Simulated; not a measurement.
# ZnCdO2 under changes of volume

One of the cells (14.672 Å³/atom); the others are scaled copies at fixed shape and fractional positions:

```xyz
4
Lattice="3.4464 0.0000 0.0000 -1.7232 2.9847 0.0000 0.0000 0.0000 5.7053" Properties=species:S:1:pos:R:3 pbc="T T T"
Cd    1.7232    0.9949    2.7981
Zn    0.0000    0.0000    5.6878
O     0.0000    0.0000    3.7120
O     1.7232    0.9949    0.5591
```

The cell comes from a database or a generator and needn't be the stable form of this composition.

* Program: an electronic-structure code
* Functional: LDA
* Potentials or basis: built-in PAW
* Cutoff: 420 eV (not typed: the program's choice for these potentials)
* k mesh: 8 × 8 × 4
* Occupations: fermi-dirac, width 0.05 eV
* Spin: no spin polarisation

```tsv
volume (Å³/atom)	energy over the lowest point (meV/atom)	pressure (GPa)	largest force (eV/Å)
13.792	0.00	-4.6	0.052
14.085	10.56	-6.9	0.093
14.378	?	?	?
14.672	43.18	-10.8	0.194
14.965	64.42	-12.4	0.238
15.259	88.37	-13.8	0.279
15.552	114.88	-15.0	0.316
```

Task: What does the run at 14.378 Å³/atom give?

Result: Energy over the lowest point 25.09 meV/atom; pressure -9.0 GPa; largest force 0.146 eV/Å.

Worked out: A Birch-Murnaghan fit of order 3 (a polynomial in V^(-2/3)) to the other rows has no minimum within the range. It gives 25.09 meV/atom at 14.378 Å³/atom, against the run's 25.09, and -dE/dV = -8.9 GPa, against -9.0.

Energies are extrapolated to zero smearing.

Caveats: the PAW data sets come from PBE, with cores solved anew for the run's functional, which leaves a small shift of forces and pressure.

Timing: 7 timed runs behind this (LDA single point; inputs of 4 atoms) took 3.1 to 5.7 s of wall time each (median 4 s), on one thread of Intel Xeon at 2.3 GHz. Launch command: `dft run input.yaml --threads 1 --pin off --max-ram 3584MiB --backend cpu --events-out ev --progress --plain --runs-dir out`. The hosts were shared, and the program was a development build.
